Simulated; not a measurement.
# ZnSnO2: one candidate of a structure search, part 2 of 2

Where does this trial cell of ZnSnO2 go when cell and atoms are let free?

DFT PBE, scalar-relativistic, plane waves, PAW. Earlier steps stand in the parts before.

### Step 4. Relaxation on the finer mesh

The end of the coarse run is made exact in the group found at a tolerance of 0.06 Å and reduced to its primitive cell.

Input file input.yaml:

```yaml
crystal:
  lattice:
    - [2.8940461919, 0.0, 0.0]
    - [0.0, 2.8940461919, 0.0]
    - [0.0, 0.0, 5.9947465572]
  atoms:
    - { symbol: Zn, position: [0.0, 0.0, 0.5] }
    - { symbol: Sn, position: [0.0, 0.0, 0.0] }
    - { symbol: O, position: [0.5, 0.5, 0.2842041156] }
    - { symbol: O, position: [0.5, 0.5, 0.7157958844] }
basis:
  ecutwfc: 420
kpoints:
  mp_grid: { grid: [16, 16, 8] }
hamiltonian:
  xc: pbe
scf:
  occupations: { method: gaussian, width: 0.1 }
output:
  forces: true
  stress: true
  eigenvalues: true
relax:
  adjacent_minimum: "off"
  f_tol: 0.01
  max_steps: 80
  cell: { stress_tol: 0.05 }
```

Run with:

```
$ dft run input.yaml --threads 1 --pin off --max-ram 2560MiB --backend cpu --events-out ev --progress --plain --runs-dir out
```

The program printed, shortened:

```text
Warning: RAYON_NUM_THREADS=1 ignored (pool sized by the plan → 1); use --threads N
[...]
Pseudopotentials: kind: paw
Pseudopotential: Zn, paw, valence charge 12, recommended cutoff 420 eV (normal), Zn.paw
Pseudopotential: Sn, paw, valence charge 14, recommended cutoff 420 eV (normal), Sn.paw
Pseudopotential: O, paw, valence charge 6, recommended cutoff 420 eV (normal), O.paw
Functional definition: PBE
[...]
Crystal: 4 atoms, lattice volume = 50.209 Å³
Basis set: ecut = 420 eV, 961 PW (Γ), exchange–correlation on 40×40×90 points (8 copies of the dense FFT grid, shifted against one another)
Bands: 23, of which v1, the nominal top of the filled ones, is band 19 counted from 1 (18 counted from 0)
Symmetry: 16 space group operations
Space group: P4/mmm (ITA 123), of the structure as read, at distance tolerance 3.7e-5 Å
k-points: 225 of 2048
[...]
--- Stress (GPa, compression-positive) ---
       -0.026082       0.000000       0.000000
        0.000000      -0.026082      -0.000000
        0.000000      -0.000000       0.016976
  P = ⅓ Tr σ = -0.0117 GPa (-0.117 kbar)
--- Band table (eV; the first three rows and the last of 225) ---
[... band rows left out ...]
[...]
--- Relaxed structure (4 steps of the walk, 4 accepted, 1 SCFs on fresh bases) ---
  F+E_penalty+E_count = -10475.00238496 eV   max|allowed force component| = 3.291e-3 eV/Å   (the final SCF, on the basis selected at the relaxed cell)
  cell:  # Å, volume = 50.2515 Å³
    - [2.8971275273583443, -2.596757576140919e-35, 0.0]
    - [-2.124619835024388e-35, 2.8971275273583443, 0.0]
    - [0.0, 0.0, 5.987068342397752]
  atoms:
    - { symbol: Zn, position: [-3.899297046287052e-36, 1.1048008297813314e-36, 0.5000000000000001] }
    - { symbol: Sn, position: [1.2737703684537705e-35, -1.4947305344100367e-36, -4.521467930880755e-21] }
    - { symbol: O, position: [0.5, 0.5, 0.28327559629433396] }
    - { symbol: O, position: [0.5, 0.5, 0.7167244037056661] }
```

Wall time 1.7 min (1 thread of Intel Xeon at 2.70GHz, shared host); peak memory 0.54 GiB.

Step by step:

| step | E - E(step 1) (eV/cell) | largest force component (eV/Å) | pressure (GPa) | volume (Å³) |
| --- | --- | --- | --- | --- |
| 1 | 0.0000 | 0.0471 | 0.03 | 50.21 |
| 2 | -0.0005 | 0.0134 | 0.33 | 50.12 |
| 3 | -0.0002 | 0.0046 | 0.00 | 50.25 |
| 4 | -0.0002 | 0.0032 | -0.02 | 50.25 |
| 5 | -0.0003 | 0.0033 | -0.01 | 50.25 |

Step 1 is the start. Step 5 repeats the geometry before it on a plane-wave basis chosen anew for that cell, so its energy need not be comparable with the rows above.

|  | before | after | change |
| --- | --- | --- | --- |
| a (Å) | 2.894 | 2.897 | +0.1 % |
| b (Å) | 2.894 | 2.897 | +0.1 % |
| c (Å) | 5.995 | 5.987 | -0.1 % |
| volume (Å³/atom) | 12.55 | 12.56 | +0.1 % |
| shortest distance (Å) | 2.421 | 2.425 | +0.2 % |
| space group (0.01 Å) | P4/mmm | P4/mmm | same |

Forces and stress were held to the start's 16 operations: a distortion of lower symmetry was not tested.

### Step 5. Summary of results

The summary covers parts 1 to 2. Changes of volume or cell count from the first structure of part 1.

```
                                                                       quantity                                                                      value
                                         symmetry at the end (tolerance 0.05 Å)                                               space group P4/mmm (No. 123)
                                                              conventional cell  a = 2.897 Å, b = 2.897 Å, c = 5.987 Å, α = 90.00°, β = 90.00°, γ = 90.00°
                                                                         volume                                                              12.56 Å³/atom
energy over the elements (uncorrected; H, N, O, F and Cl as molecules), grey Sn                                                              -0.46 eV/atom
                                                                gap on the mesh                                                               none (metal)
```

The space group P4/mmm (No. 123) is kept, and the volume per atom shrinks by 19.3 % from the first guess. It lies below the elements, which doesn't yet make it stable: competing phases were not computed in this session. No finished test with a distortion of lower symmetry is shown, so the end may be a saddle point.
